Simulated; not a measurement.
# GaP: a line through a two-coordinate scan

One line of a two-coordinate grid on GaP (P6_3mc, No. 186; 4 atoms in the cell): lattice constant a (and b) is varied, at lattice constant c = 5.750 Å.

Program: an electronic-structure code. Level of theory: DFT PBEsol, scalar-relativistic, plane waves, PAW. These are calculated values, not measurements.

41 further runs of the same task are left out: 41 set aside as unsound or not needed.

## Step 1: The structure to begin with

It takes space group P6_3mc (No. 186, hexagonal). Conventional cell: a = 3.833 Å, b = 3.833 Å, c = 6.318 Å, α = 90.00°, β = 90.00°, γ = 120.00°. Ga (site symmetry 3m) has 4 P at 2.35 to 2.36 Å as nearest neighbours. P (site symmetry 3m) is surrounded by 4 Ga at 2.35 to 2.36 Å.

Structure file:

```cif
data_structure
_symmetry_space_group_name_H-M 'P6_3mc'
_symmetry_Int_Tables_number 186
_cell_length_a 3.8328
_cell_length_b 3.8328
_cell_length_c 6.3183
_cell_angle_alpha 90.000
_cell_angle_beta 90.000
_cell_angle_gamma 120.000
_cell_volume 80.38
loop_
_atom_site_label
_atom_site_type_symbol
_atom_site_symmetry_multiplicity
_atom_site_Wyckoff_symbol
_atom_site_fract_x
_atom_site_fract_y
_atom_site_fract_z
_atom_site_occupancy
Ga1 Ga 2 b 0.66667 0.33333 0.50006 1
P1 P 2 b 0.66667 0.33333 0.87394 1
```

It goes back to an entry of the Materials Project, which need not be the stable form.

This cell was relaxed beforehand with the same method: volume 20.10 Å³/atom, gap on the mesh 1.29 eV.

## Step 2: Plan of the line

The energy is mapped over the lattice constants a and c of the conventional cell.

The axes are (1) lattice constant a (and b): 9 values from 3.718 to 3.948 Å; (2) lattice constant c: 9 values from 5.560 to 7.077 Å.

Nothing else is relaxed (fractional coordinates fixed). Energies count from the relaxed crystal. Points are written as (first, second).

## Step 3: The run at (3.718 Å, 5.750 Å)

File input.yaml:

```yaml
crystal:
  lattice:
    - [3.7178, 0.0, 0.0]
    - [-1.8589, 3.2197092462, 0.0]
    - [0.0, 0.0, 5.7497]
  atoms:
    - { symbol: Ga, position: [0.6666666667, 0.3333333333, 0.5000601198] }
    - { symbol: Ga, position: [0.3333333333, 0.6666666667, 6.01198e-05] }
    - { symbol: P, position: [0.6666666667, 0.3333333333, 0.8739398802] }
    - { symbol: P, position: [0.3333333333, 0.6666666667, 0.3739398802] }
basis:
  ecutwfc: 420
kpoints:
  mp_grid: { grid: [9, 9, 4] }
hamiltonian:
  xc: pbesol
scf:
  occupations: { method: gaussian, width: 0.05 }
output:
  forces: true
  stress: true
  eigenvalues: true
```

The run is started by

```
$ dft run input.yaml --threads 1 --pin off --max-ram 2048MiB --backend cpu --events-out ev --progress --plain --runs-dir out
```

Output, cut to the lines that bear on the results:

```text
Warning: RAYON_NUM_THREADS=1 ignored (pool sized by the plan → 1); use --threads N
[...]
Pseudopotentials: kind: paw
Pseudopotential: Ga, paw, valence charge 13, recommended cutoff 420 eV (normal), Ga.paw
Pseudopotential: P, paw, valence charge 5, recommended cutoff 420 eV (normal), P.paw
Functional definition: PBEsol
[...]
Crystal: 4 atoms, lattice volume = 68.825 Å³
Basis set: ecut = 420 eV, 1363 PW (Γ), exchange–correlation on 50×50×80 points (8 copies of the dense FFT grid, shifted against one another)
Bands: 22, of which v1, the nominal top of the filled ones, is band 18 counted from 1 (17 counted from 0)
Symmetry: 12 space group operations
Space group: P63mc (ITA 186), of the structure as read, at distance tolerance 4.1e-5 Å
k-points: 36 of 324 (time reversal used)
[...]
SCF iter   1: F=—  HF=-8967.305039 eV  |F-HF|=—  |Δ(HF+E_count)|=         —  Δρ=5.13e-3  dr2=1.87e-2  ethr=1.77e-3  ⟨swp⟩=6.4  Hψ=3941  notcnv=0
[...]
SCF iter   7: F=-8967.298427 eV  HF=-8967.298427 eV  |F-HF|=5.30e-9  |Δ(HF+E_count)|=   2.01e-7  Δρ=2.25e-6  dr2=3.49e-9  ethr=2.78e-10  ⟨swp⟩=6.2  Hψ=3298  notcnv=0
[...]
SCF converged after 7 iterations
Free energy (F): -8967.298427 eV
[...]
E sigma→0 (E₀):  -8967.298427 eV
Fermi energy:    9.741716 eV
[...]
--- Forces (eV/Å), atoms counted from 1 ---
  atom   1  Ga    -0.00000000     0.00000000    -1.22782598
  atom   2  Ga     0.00000000    -0.00000000    -1.22782598
  atom   3  P      0.00000000     0.00000000     1.22782546
  atom   4  P     -0.00000000    -0.00000000     1.22782546
[...]
--- Stress (GPa, compression-positive) ---
       12.115854       0.000000       0.000000
       -0.000000      12.115854       0.000000
        0.000000       0.000000      34.368367
  P = ⅓ Tr σ = 19.5334 GPa (195.334 kbar)
--- Band table (eV; the first three rows and the last of 36) ---
  k-point 0: bands = ["-5.9316", "-5.7683", "-5.7046", "-5.7046", "-5.6723", "-5.6723", "-5.5896", "-5.5896", "-5.5473", "-5.5473", "-4.6547", "-1.5419", "1.4238", "7.4150", "7.4150", "9.2582", "9.3025", "9.3025", "10.3165", "12.4467", "12.4467", "12.5663"]
[...]
```

Wall time 3 s (1 thread of Intel Xeon 6975P-C (Granite Rapids), shared host); peak memory 0.43 GiB.

On the map this point reads 196 meV/atom.

## Step 4: Grid point (3.747 Å, 5.750 Å)

Edit input.yaml of step 3 so:

```diff
@@ -2,4 +2,4 @@
   lattice:
-    - [3.7178, 0.0, 0.0]
-    - [-1.8589, 3.2197092462, 0.0]
+    - [3.7466, 0.0, 0.0]
+    - [-1.8733, 3.2446507778, 0.0]
     - [0.0, 0.0, 5.7497]
```

The run is started by

```
$ dft run input.yaml --threads 1 --pin off --max-ram 2048MiB --backend cpu --events-out ev --progress --plain --runs-dir out
```

Output, cut to the lines that bear on the results:

```text
[...]
SCF converged after 7 iterations
Free energy (F): -8967.369999 eV
[...]
E sigma→0 (E₀):  -8967.369999 eV
Fermi energy:    9.506182 eV
[...]
--- Forces (eV/Å), atoms counted from 1 ---
  atom   1  Ga    -0.00000000     0.00000000    -1.34405112
  atom   2  Ga     0.00000000    -0.00000000    -1.34405112
  atom   3  P      0.00000000     0.00000000     1.34405052
  atom   4  P     -0.00000000    -0.00000000     1.34405052
[...]
--- Stress (GPa, compression-positive) ---
        9.352368       0.000000       0.000000
        0.000000       9.352368       0.000000
        0.000000       0.000000      33.343189
  P = ⅓ Tr σ = 17.3493 GPa (173.493 kbar)
--- Band table (eV; the first three rows and the last of 36) ---
  k-point 0: bands = ["-6.1137", "-5.9582", "-5.8892", "-5.8892", "-5.8569", "-5.8569", "-5.7810", "-5.7810", "-5.7402", "-5.7402", "-4.7463", "-1.6473", "1.2965", "7.1757", "7.1757", "9.0305", "9.0673", "9.0673", "9.9716", "12.1805", "12.1995", "12.1995"]
[...]
```

It took 2.8 s on 1 thread of Intel Xeon 6975P-C (Granite Rapids), shared host; peak memory 0.38 GiB.

On the map this point reads 178 meV/atom.

## Step 5: The run at (3.775 Å, 5.750 Å)

Edit input.yaml of step 4 so:

```diff
@@ -2,4 +2,4 @@
   lattice:
-    - [3.7466, 0.0, 0.0]
-    - [-1.8733, 3.2446507778, 0.0]
+    - [3.7753, 0.0, 0.0]
+    - [-1.88765, 3.2695057069, 0.0]
     - [0.0, 0.0, 5.7497]
```

The run is started by

```
$ dft run input.yaml --threads 1 --pin off --max-ram 2048MiB --backend cpu --events-out ev --progress --plain --runs-dir out
```

Output, cut to the lines that bear on the results:

```text
[...]
SCF converged after 7 iterations
Free energy (F): -8967.424110 eV
[...]
E sigma→0 (E₀):  -8967.424110 eV
Fermi energy:    9.239442 eV
[...]
--- Forces (eV/Å), atoms counted from 1 ---
  atom   1  Ga     0.00000000     0.00000000    -1.45013778
  atom   2  Ga     0.00000000    -0.00000000    -1.45013778
  atom   3  P     -0.00000000     0.00000000     1.45013670
  atom   4  P      0.00000000    -0.00000000     1.45013670
[...]
--- Stress (GPa, compression-positive) ---
        6.814679       0.000000       0.000000
        0.000000       6.814679       0.000000
        0.000000       0.000000      32.370312
  P = ⅓ Tr σ = 15.3332 GPa (153.332 kbar)
--- Band table (eV; the first three rows and the last of 36) ---
  k-point 0: bands = ["-6.2932", "-6.1449", "-6.0710", "-6.0710", "-6.0388", "-6.0388", "-5.9691", "-5.9691", "-5.9297", "-5.9297", "-4.8360", "-1.7509", "1.1716", "6.9440", "6.9440", "8.8064", "8.8396", "8.8396", "9.6371", "11.8032", "11.9592", "11.9592"]
[...]
```

Wall time 2.8 s (1 thread of Intel Xeon 6975P-C (Granite Rapids), shared host); peak memory 0.38 GiB.

Energy on the map's scale: 164 meV/atom.

## Step 6: Point (3.804 Å, 5.750 Å)

Edit input.yaml of step 5 so:

```diff
@@ -2,4 +2,4 @@
   lattice:
-    - [3.7753, 0.0, 0.0]
-    - [-1.88765, 3.2695057069, 0.0]
+    - [3.8041, 0.0, 0.0]
+    - [-1.90205, 3.2944472386, 0.0]
     - [0.0, 0.0, 5.7497]
```

The run is started by

```
$ dft run input.yaml --threads 1 --pin off --max-ram 2048MiB --backend cpu --events-out ev --progress --plain --runs-dir out
```

Output, cut to the lines that bear on the results:

```text
Warning: RAYON_NUM_THREADS=1 ignored (pool sized by the plan → 1); use --threads N
[...]
[... 4 set-up lines as earlier in the session ...]
[...]
Crystal: 4 atoms, lattice volume = 72.058 Å³
Basis set: ecut = 420 eV, 1423 PW (Γ), exchange–correlation on 54×54×80 points (8 copies of the dense FFT grid, shifted against one another)
Bands: 22, of which v1, the nominal top of the filled ones, is band 18 counted from 1 (17 counted from 0)
[... 1 set-up line as earlier in the session ...]
Space group: P63mc (ITA 186), of the structure as read, at distance tolerance 4.2e-5 Å
k-points: 36 of 324 (time reversal used)
[...]
SCF iter   1: F=—  HF=-8967.468434 eV  |F-HF|=—  |Δ(HF+E_count)|=         —  Δρ=4.77e-3  dr2=1.81e-2  ethr=1.77e-3  ⟨swp⟩=6.3  Hψ=3929  notcnv=0
[...]
SCF iter   7: F=-8967.462264 eV  HF=-8967.462264 eV  |F-HF|=6.34e-9  |Δ(HF+E_count)|=   2.53e-7  Δρ=2.32e-6  dr2=4.16e-9  ethr=2.78e-10  ⟨swp⟩=6.3  Hψ=3402  notcnv=0
[...]
SCF converged after 7 iterations
Free energy (F): -8967.462264 eV
[...]
E sigma→0 (E₀):  -8967.462264 eV
Fermi energy:    8.965310 eV
[...]
--- Forces (eV/Å), atoms counted from 1 ---
  atom   1  Ga    -0.00000000     0.00000000    -1.54753126
  atom   2  Ga    -0.00000000    -0.00000000    -1.54753126
  atom   3  P      0.00000000     0.00000000     1.54752945
  atom   4  P      0.00000000    -0.00000000     1.54752945
[...]
--- Stress (GPa, compression-positive) ---
        4.471162       0.000000       0.000000
        0.000000       4.471162       0.000000
        0.000000       0.000000      31.439741
  P = ⅓ Tr σ = 13.4607 GPa (134.607 kbar)
--- Band table (eV; the first three rows and the last of 36) ---
[... band rows left out ...]
[...]
```

Run time: 2.8 s. Hardware: 1 thread of Intel Xeon 6975P-C (Granite Rapids), shared host; peak memory 0.39 GiB.

That is 155 meV/atom from the zero.

## Step 7: Changing settings: ecutwfc 500 eV

Edit input.yaml of step 6 so:

```diff
@@ -11,3 +11,3 @@
 basis:
-  ecutwfc: 420
+  ecutwfc: "500 eV"
 kpoints:
@@ -20,3 +20,3 @@
   forces: true
+  eigenvalues: true
   stress: true
-  eigenvalues: true
```

The run is started by

```
$ dft run input.yaml --threads 1 --pin off --max-ram 2048MiB --backend cpu --events-out ev --progress --plain --runs-dir out
```

Output, cut to the lines that bear on the results:

```text
Warning: RAYON_NUM_THREADS=1 ignored (pool sized by the plan → 1); use --threads N
[...]
[... 4 set-up lines as earlier in the session ...]
[...]
Crystal: 4 atoms, lattice volume = 72.058 Å³
Basis set: ecut = 500 eV, 1791 PW (Γ), exchange–correlation on 60×60×90 points (8 copies of the dense FFT grid, shifted against one another)
Bands: 22, of which v1, the nominal top of the filled ones, is band 18 counted from 1 (17 counted from 0)
[... 2 set-up lines as earlier in the session ...]
k-points: 36 of 324 (time reversal used)
[...]
SCF iter   1: F=—  HF=-8967.471657 eV  |F-HF|=—  |Δ(HF+E_count)|=         —  Δρ=4.65e-3  dr2=1.79e-2  ethr=1.77e-3  ⟨swp⟩=6.4  Hψ=3942  notcnv=0
[...]
SCF iter   7: F=-8967.465481 eV  HF=-8967.465481 eV  |F-HF|=5.93e-9  |Δ(HF+E_count)|=   2.86e-7  Δρ=2.44e-6  dr2=4.28e-9  ethr=2.78e-10  ⟨swp⟩=6.8  Hψ=3626  notcnv=0
[...]
SCF converged after 7 iterations
Free energy (F): -8967.465481 eV
[...]
E sigma→0 (E₀):  -8967.465481 eV
Fermi energy:    8.964813 eV
[...]
--- Forces (eV/Å), atoms counted from 1 ---
  atom   1  Ga    -0.00000000     0.00000000    -1.54790990
  atom   2  Ga    -0.00000000    -0.00000000    -1.54790990
  atom   3  P      0.00000000     0.00000000     1.54790752
  atom   4  P      0.00000000    -0.00000000     1.54790752
[...]
--- Stress (GPa, compression-positive) ---
        4.468059       0.000000       0.000000
        0.000000       4.468059       0.000000
        0.000000       0.000000      31.438708
  P = ⅓ Tr σ = 13.4583 GPa (134.583 kbar)
--- Band table (eV; the first three rows and the last of 36) ---
[... band rows left out ...]
[...]
```

It took 3.6 s on 1 thread of Intel Xeon 6975P-C (Granite Rapids), shared host; peak memory 0.4 GiB.

```csv
run,ending,energy change,pressure (GPa),gap (eV),force (eV/Å),cycles,time
step 6,converged,0,13.5,0.69,1.55,7,2.8 s
variant,converged,-0.8 meV/atom,13.5,0.69,1.55,7,3.6 s
```

Changing the cutoff moves the energy by -0.8 meV/atom. More plane waves (500 against 420 eV) lower the energy, so the reference carries about that much basis error.

(Part 1 of 2 ends here.)
